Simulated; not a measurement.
# YbSiP2: properties of a relaxed candidate

The task, for YbSiP2: compute bands, density of states and charges, tighten the relaxation and test it by its phonons.

Program: an electronic-structure code. Level of theory: DFT PBE, scalar-relativistic, plane waves, PAW. These are calculated values, not measurements.

3 further runs of the same task are left out: 1 that didn't finish, 2 set aside as unsound or not needed.

### Step 1. The structure to begin with

Symmetry: P-4m2, No. 115, tetragonal system. Conventional cell: a = 3.788 Å, b = 3.788 Å, c = 6.570 Å, α = 90.00°, β = 90.00°, γ = 90.00°. Yb (site symmetry -4m2) has 4 P at 2.73 Å as nearest neighbours. Around Si (site symmetry -4m2) lie 4 P at 2.31 Å. P (site symmetry 2mm) has 2 Si at 2.31 Å and 2 Yb at 2.73 Å as nearest neighbours.

As a file:

```
CELL_PARAMETERS angstrom
3.78831 0.00000 0.00000
0.00000 3.78831 0.00000
0.00000 0.00000 6.56973
ATOMIC_POSITIONS crystal
Yb 0.50000 0.50000 0.50000
Si 0.00000 0.00000 0.00000
P 0.00000 0.50000 0.20115
P 0.50000 0.00000 0.79885
```

It is the end of an earlier relaxation with the same method, from a database cell with other species swapped in; it needn't be the stable form of this composition. At a tolerance of 0.05 Å it has space group P-4m2 (No. 115); it has 23.57 Å³/atom, an uncorrected energy of -0.41 eV/atom over the elements.

### Step 2. Bands, states and charges

input.yaml

```yaml
crystal:
  lattice:
    - [3.7883142614, 0.0, 0.0]
    - [0.0, 3.7883142614, 0.0]
    - [0.0, 0.0, 6.5697308841]
  atoms:
    - { symbol: Yb, position: [0.5, 0.5, 0.5] }
    - { symbol: Si, position: [0.0, 0.0, 0.0] }
    - { symbol: P, position: [0.0, 0.5, 0.201151081] }
    - { symbol: P, position: [0.5, 0.0, 0.798848919] }
basis:
  ecutwfc: 420
kpoints:
  mp_grid: { grid: [12, 12, 8] }
  band_path:
    path:
      - [[0.0, 0.0, 0.0], [0.0, 0.5, 0.0], [0.5, 0.5, 0.0], [0.0, 0.0, 0.0], [0.0, 0.0, 0.5], [0.0, 0.5, 0.5], [0.5, 0.5, 0.5], [0.0, 0.0, 0.5]]
      - [[0.0, 0.5, 0.0], [0.0, 0.5, 0.5]]
      - [[0.5, 0.5, 0.0], [0.5, 0.5, 0.5]]
    npoints: 14
hamiltonian:
  xc: pbe
scf:
  occupations: { method: gaussian, width: 0.1 }
  n_extra_bands: 10
output:
  forces: true
  stress: true
  eigenvalues: true
  populations: true
  dos: { projected: true, de: 0.02, nscf_kmesh: { grid: [15, 15, 10] } }
  bader: true
```

Command:

```sh
$ dft run input.yaml --threads 1 --pin off --max-ram 2048MiB --backend cpu --events-out ev --progress --plain --runs-dir out
```

The program printed:

```text
Warning: RAYON_NUM_THREADS=1 ignored (pool sized by the plan → 1); use --threads N
Yb: projections on atomic orbitals take those of the free atom [Kr 4d10] 4f14 5s2 5p6 5d0 6s2, of charge +0.00 (hamiltonian.pseudopotentials.projection_atoms); the dataset's partial waves leave at most 1.5e-4 of an orbital's norm unspanned inside its sphere
scf.n_extra_bands = 10 over 19 filled bands (N_el = 38.0): the run solves 29 bands
Engine: dft, x86_64-unknown-linux-gnu
Pseudopotentials: kind: paw
Pseudopotential: Yb, paw, valence charge 24, recommended cutoff 420 eV (normal), Yb.paw
Pseudopotential: Si, paw, valence charge 4, recommended cutoff 420 eV (normal), Si.paw
Pseudopotential: P, paw, valence charge 5, recommended cutoff 420 eV (normal), P.paw
Functional definition: PBE
  parameter kappa = 0.804
  parameter beta = 0.06672455060314922
  exchange = pbe_x(kappa = kappa, mu = beta*pi^2/3)
  correlation = pbe_c(beta = beta)
Crystal: 4 atoms, lattice volume = 94.284 Å³
Basis set: ecut = 420 eV, 1837 PW (Γ), exchange–correlation on 54×54×90 points (8 copies of the dense FFT grid, shifted against one another)
Bands: 29, of which v1, the nominal top of the filled ones, is band 19 counted from 1 (18 counted from 0)
Symmetry: 8 space group operations
Space group: P-4m2 (ITA 115), of the structure as read, at distance tolerance 4.6e-5 Å
k-points: 140 of 1152 (time reversal used)
Non-local potential: Yb, projectors of the file, l = 0: 3, l = 1: 2, l = 2: 2, l = 3: 3
Non-local potential: Si, projectors of the file, l = 0: 2, l = 1: 2, l = 2: 2
Non-local potential: P, projectors of the file, l = 0: 2, l = 1: 2, l = 2: 2
PAW form: soft (Blöchl's): semilocal exchange-correlation on the pseudo side does not see the compensation charge
PAW one-centre angular grid: Yb, 590 points (default); XC on 64 Gauss nodes
PAW one-centre angular grid: Si, 110 points (default); XC on 64 Gauss nodes
PAW one-centre angular grid: P, 110 points (default); XC on 64 Gauss nodes
Initial density: superposition of atomic densities (neutral atoms: chi_scale 0, normalization atom), corrected by the library's trained network
Initial wavefunctions: pseudopotential atomic-orbital guess
Functional: x = pbe(κ = 0.804, μ = 0.2195149727645171), c = pbe(β = 0.06672455060314922)
SCF iter   1: F=—  HF=-15943.839608 eV  |F-HF|=—  |Δ(HF+E_count)|=         —  Δρ=2.86e-3  dr2=1.26e-2  ethr=1.77e-3  ⟨swp⟩=6.6  Hψ=22050  notcnv=0  defer=109
preconditioner: auto → Kerker (q_TF=auto, 2.345 Å⁻¹)  [metal: Δε(μ)=0.004 eV  Ē_g=6.981 eV  σ=0.100 eV  W_gap=0.02  n_scr=16 (ndim 8)  ℏωp=20.9 eV  f_vac=0.000  D(μ)=3.34/eV (n_scr^D=36)]
SCF iter   2: F=—  HF=-15943.836502 eV  |F-HF|=—  |Δ(HF+E_count)|=   3.11e-3  Δρ=1.53e-3  dr2=2.95e-3  ethr=3.32e-5  ⟨swp⟩=2.1  Hψ=7460  notcnv=0  defer=148
SCF iter   3: F=—  HF=-15943.835834 eV  |F-HF|=—  |Δ(HF+E_count)|=   6.67e-4  Δρ=4.98e-4  dr2=3.94e-4  ethr=7.78e-6  ⟨swp⟩=2.5  Hψ=5620  notcnv=0  defer=148
SCF iter   4: F=—  HF=-15943.835858 eV  |F-HF|=—  |Δ(HF+E_count)|=   2.36e-5  Δρ=1.70e-4  dr2=5.98e-5  ethr=1.04e-6  ⟨swp⟩=2.0  Hψ=5136  notcnv=0  defer=148
SCF iter   5: F=—  HF=-15943.835872 eV  |F-HF|=—  |Δ(HF+E_count)|=   1.36e-5  Δρ=1.19e-4  dr2=2.25e-5  ethr=1.57e-7  ⟨swp⟩=2.1  Hψ=4780  notcnv=0  defer=148
SCF iter   6: F=—  HF=-15943.835871 eV  |F-HF|=—  |Δ(HF+E_count)|=   2.33e-7  Δρ=2.26e-5  dr2=1.40e-6  ethr=5.91e-8  ⟨swp⟩=1.4  Hψ=4029  notcnv=0  defer=148
SCF iter   7: F=—  HF=-15943.835871 eV  |F-HF|=—  |Δ(HF+E_count)|=   3.04e-8  Δρ=1.84e-5  dr2=7.97e-7  ethr=3.70e-9  ⟨swp⟩=2.2  Hψ=5431  notcnv=0  defer=148
SCF iter   8: F=-15943.835871 eV  HF=-15943.835871 eV  |F-HF|=4.05e-8  |Δ(HF+E_count)|=   6.03e-8  Δρ=4.64e-6  dr2=3.82e-8  ethr=2.63e-10  ⟨swp⟩=10.8  Hψ=24478  notcnv=0
SCF 1 converged in 8 iterations: F = -15943.835871 eV  dr2 = 3.82e-8
NSCF: frozen V_eff on 129 k-points
NSCF: frozen V_eff on 216 k-points
SCF converged after 8 iterations
Free energy (F): -15943.835871 eV
Harris-Foulkes:  -15943.835871 eV  (|F-HF|=4.05e-8)
Internal energy: -15943.819499 eV  (E = F + TS)
E sigma→0 (E₀):  -15943.827685 eV
Entropy (-TS):   -0.016372 eV (-4.093 meV/atom)
Fermi energy:    8.207500 eV
--- Per-component energies (eV) ---
  E_band       = -24.052608
  E_kinetic    = 540.400517
  E_local      = -7775.807018  (includes V_loc(G=0)·N_el)
  E_nonlocal   = 636.724994
  E_hartree    = 3422.307265
  E_xc         = -343.684361
  E_vxc        = -374.480982  (∫ρ·V_xc dr)
  E_paw        = -9001.975673  (= ΣΔE_a)
  E_vpaw       = 104.488967  (= ΣTr[D̂ρ^β])
  E_aug_tail   = 0.000015  (compensation charges beyond the density's cutoff)
  E_ewald      = -3421.785238
  E_smearing   = -0.016372  (= −TS)
  E_closure    = -0.000000  (closes the sum)
  Σ components = -15943.835871   (vs F -15943.835871, Δ=0.00e0)
--- Forces (eV/Å), atoms counted from 1 ---
  atom   1  Yb     0.00000000     0.00000000     0.00000000
  atom   2  Si     0.00000000     0.00000000     0.00000000
  atom   3  P      0.00000000     0.00000000     0.00016983
  atom   4  P      0.00000000     0.00000000    -0.00016983
  max |Σ_I F_I| component: 1.25e-16 eV/Å
--- Stress (GPa, compression-positive) ---
       -0.000005       0.000000       0.000000
        0.000000      -0.000005       0.000000
       -0.000000       0.000000      -0.000925
  P = ⅓ Tr σ = -0.0003 GPa (-0.003 kbar)
--- Band table (eV; the first three rows and the last of 140) ---
  k-point 0: bands = ["-43.1456", "-15.5278", "-15.5278", "-15.4642", "-4.6264", "-2.0212", "2.1263", "4.8754", "4.8754", "6.2600", "7.1679", "7.1679", "7.5209", "7.9215", "7.9235", "7.9333", "7.9333", "7.9740", "8.0345", "8.0345", "8.1201", "10.9674", "11.3563", "11.8262", "12.8342", "12.8342", "13.5379", "13.9499", "13.9499"]
  k-point 1: bands = ["-43.1456", "-15.5278", "-15.5278", "-15.4643", "-4.6039", "-2.0892", "2.2549", "4.8624", "4.8624", "6.0112", "7.1978", "7.1978", "7.6294", "7.8908", "7.9234", "7.9298", "7.9298", "8.0576", "8.0576", "8.0892", "8.2061", "10.8701", "11.1464", "11.8636", "12.4780", "12.4780", "13.5471", "14.3764", "14.3764"]
  k-point 2: bands = ["-43.1456", "-15.5278", "-15.5278", "-15.4646", "-4.5461", "-2.2496", "2.5929", "4.8323", "4.8323", "5.5000", "7.2663", "7.2663", "7.7242", "7.8688", "7.9233", "7.9240", "7.9240", "8.1192", "8.1192", "8.3652", "8.4774", "10.5104", "10.6471", "11.9467", "11.9467", "12.1613", "13.5697", "14.9983", "15.1169"]
  k-point 139: bands = ["-43.1370", "-15.6781", "-15.6781", "-15.4115", "-1.8450", "-1.8450", "-0.5997", "3.2651", "4.8583", "4.8583", "5.3304", "5.7284", "7.8291", "7.8762", "7.8762", "7.9483", "7.9531", "7.9712", "7.9712", "9.1798", "9.4330", "9.4330", "10.5457", "12.9599", "12.9599", "13.7068", "14.8316", "15.7843", "16.1306"]
--- Löwdin populations: 4 sites ---
  site symbol       q [e]
     0     Yb     23.8404
     1     Si      3.5635
     2      P      5.2086
     3      P      5.2086
  spilling = 0.004708 (of n_electrons = 38.000000)
--- Bader charges: 4 sites ---
  site symbol  charge [e]  shift [e]
     0     Yb      1.3619     0.0002
     1     Si      1.5779     0.0262
     2      P     -1.4699     0.0132
     3      P     -1.4699     0.0132
  estimated error of the sums over rays = 4.4e-4 e
```

Wall time 76 s (1 thread of Intel Xeon 6975P-C (Granite Rapids), shared host); peak memory 0.78 GiB.

Per atom:

```
atom  Löwdin electrons  Bader charge (e)  Bader volume (Å³)
 Yb1             23.84             +1.36               20.2
 Si2              3.56             +1.58               12.1
  P3              5.21             -1.47               31.0
  P4              5.21             -1.47               31.0
```

The Löwdin counts miss 0.18 of the 38 electrons, which the atomic orbitals do not span, so they are no charges.

bands.tsv at the labelled points (eV, zero at the Fermi level; the bands nearest the Fermi level):

```
point  band 16  band 17  band 18  band 19  band 20  band 21  band 22  band 23
    Γ    -0.27    -0.27    -0.23    -0.17    -0.17    -0.09     2.76     3.15
    X    -0.30    -0.28    -0.24     0.02     0.84     1.68     1.80     3.10
    M    -0.29    -0.28    -0.26    -0.26    -0.24     1.50     1.50     4.01
    Γ    -0.27    -0.27    -0.23    -0.17    -0.17    -0.09     2.76     3.15
    Z    -0.29    -0.28     0.02     0.02     0.70     1.00     1.52     1.52
    R    -0.28    -0.28    -0.24    -0.04     0.32     1.80     2.29     2.35
    A    -0.26    -0.25    -0.24    -0.24     0.97     1.23     1.23     2.34
    Z    -0.29    -0.28     0.02     0.02     0.70     1.00     1.52     1.52
    X    -0.30    -0.28    -0.24     0.02     0.84     1.68     1.80     3.10
    R    -0.28    -0.28    -0.24    -0.04     0.32     1.80     2.29     2.35
    M    -0.29    -0.28    -0.26    -0.26    -0.24     1.50     1.50     4.01
    A    -0.26    -0.25    -0.24    -0.24     0.97     1.23     1.23     2.34
```

States per cell in windows of 1 eV, from dos.tsv and pdos.tsv (zero at the Fermi level):

```csv
from,to,total,Yb 5d,Yb 4f,Si 3p,P 3p
-8,-7,0.88,0.04,0.00,0.11,0.30
-7,-6,0.69,0.03,0.00,0.08,0.26
-6,-5,0.28,0.02,0.00,0.02,0.11
-5,-4,2.20,0.17,0.01,0.63,1.19
-4,-3,2.85,0.21,0.02,0.68,1.74
-3,-2,2.07,0.24,0.03,0.18,1.42
-2,-1,2.24,0.27,0.17,0.02,1.68
-1,0,14.68,0.27,13.55,0.05,0.68
0,1,1.77,0.64,0.15,0.24,0.26
1,2,2.58,1.37,0.03,0.31,0.29
2,3,2.24,0.92,0.01,0.45,0.27
3,4,2.76,0.83,0.01,0.61,0.46
4,5,3.54,1.20,0.00,0.50,0.53
```

The solved bands begin to run out at 5.7 eV, so nothing above is shown.

Below -8 eV lie 12 or so more states.

### Step 3. Relaxing to 0.001 eV/Å, on the response runs' mesh and smearing

input.yaml

```yaml
crystal:
  lattice:
    - [3.7883142614, 0.0, 0.0]
    - [0.0, 3.7883142614, 0.0]
    - [0.0, 0.0, 6.5697308841]
  atoms:
    - { symbol: Yb, position: [0.5, 0.5, 0.5] }
    - { symbol: Si, position: [0.0, 0.0, 0.0] }
    - { symbol: P, position: [0.0, 0.5, 0.201151081] }
    - { symbol: P, position: [0.5, 0.0, 0.798848919] }
basis:
  ecutwfc: 420
kpoints:
  mp_grid: { grid: [12, 12, 8] }
hamiltonian:
  xc: pbe
scf:
  occupations: { method: fermi_dirac, width: 0.15 }
output:
  forces: true
  stress: true
  eigenvalues: true
relax:
  adjacent_minimum: "off"
  f_tol: 0.001
  max_steps: 60
  cell: { stress_tol: 0.01 }
```

Command:

```sh
$ dft run input.yaml --threads 1 --pin off --max-ram 2048MiB --backend cpu --events-out ev --progress --plain --runs-dir out
```

The program printed, cut to the lines that bear on the results:

```text
Warning: RAYON_NUM_THREADS=1 ignored (pool sized by the plan → 1); use --threads N
band count auto-derived: 24 (N_el = 38.0; filled up to band 19; 23 by the electrons, moments and atoms)
[...]
Pseudopotentials: kind: paw
Pseudopotential: Yb, paw, valence charge 24, recommended cutoff 420 eV (normal), Yb.paw
Pseudopotential: Si, paw, valence charge 4, recommended cutoff 420 eV (normal), Si.paw
Pseudopotential: P, paw, valence charge 5, recommended cutoff 420 eV (normal), P.paw
Functional definition: PBE
[...]
Crystal: 4 atoms, lattice volume = 94.284 Å³
Basis set: ecut = 420 eV, 1837 PW (Γ), exchange–correlation on 54×54×90 points (8 copies of the dense FFT grid, shifted against one another)
Bands: 24, of which v1, the nominal top of the filled ones, is band 19 counted from 1 (18 counted from 0)
Symmetry: 8 space group operations
[...]
--- Stress (GPa, compression-positive) ---
       -0.003512       0.000000      -0.000000
        0.000000      -0.003512       0.000000
       -0.000000       0.000000      -0.008442
  P = ⅓ Tr σ = -0.0052 GPa (-0.052 kbar)
--- Band table (eV; the first three rows and the last of 140) ---
[... band rows left out ...]
[...]
--- Relaxed structure (4 steps of the walk, 4 accepted, 1 SCFs on fresh bases) ---
  F+E_penalty+E_count = -15943.95736135 eV   max|allowed force component| = 8.138e-4 eV/Å   (the final SCF, on the basis selected at the relaxed cell)
  cell:  # Å, volume = 94.5602 Å³
    - [3.80095243999432, 0.0, -6.412095027127343e-34]
    - [0.0, 3.80095243999432, 0.0]
    - [-1.1119916623795264e-33, 0.0, 6.545206542253338]
  atoms:
    - { symbol: Yb, position: [0.49999999999999994, 0.49999999999999994, 0.49999999999999994] }
    - { symbol: Si, position: [1.1692902347688643e-33, 0.0, -4.125748039046318e-21] }
    - { symbol: P, position: [1.3726450582069276e-33, 0.49999999999999994, 0.20118778767144377] }
    - { symbol: P, position: [0.49999999999999994, 0.0, 0.798812212328556] }
```

Wall time 93 s (1 thread of Intel Xeon 6975P-C (Granite Rapids), shared host); peak memory 0.69 GiB.

Relaxation path:

```
step  energy from step 1 (eV/cell)  largest force component (eV/Å)  pressure (GPa)  volume (Å³)
   1                        0.0000                          0.0015            0.06        94.28
   2                       -0.0005                          0.0189            0.07        94.45
   3                       -0.0005                          0.0088           -0.01        94.56
   4                       -0.0005                          0.0008           -0.01        94.56
   5                       -0.0006                          0.0008           -0.01        94.56
```

Step 1 is the start. Step 5 repeats the geometry before it on a plane-wave basis chosen anew for that cell, so its energy need not be comparable with the rows above.

|  | before | after | change |
| --- | --- | --- | --- |
| a (Å) | 3.788 | 3.801 | +0.3 % |
| b (Å) | 3.788 | 3.801 | +0.3 % |
| c (Å) | 6.570 | 6.545 | -0.4 % |
| volume (Å³/atom) | 23.57 | 23.64 | +0.3 % |
| shortest distance (Å) | 2.310 | 2.312 | +0.1 % |
| space group (0.01 Å) | P-4m2 | P-4m2 | same |

The run keeps the 8 symmetry operations of the start, so it could not have lowered the symmetry.

(Part 1 of 2 ends here.)
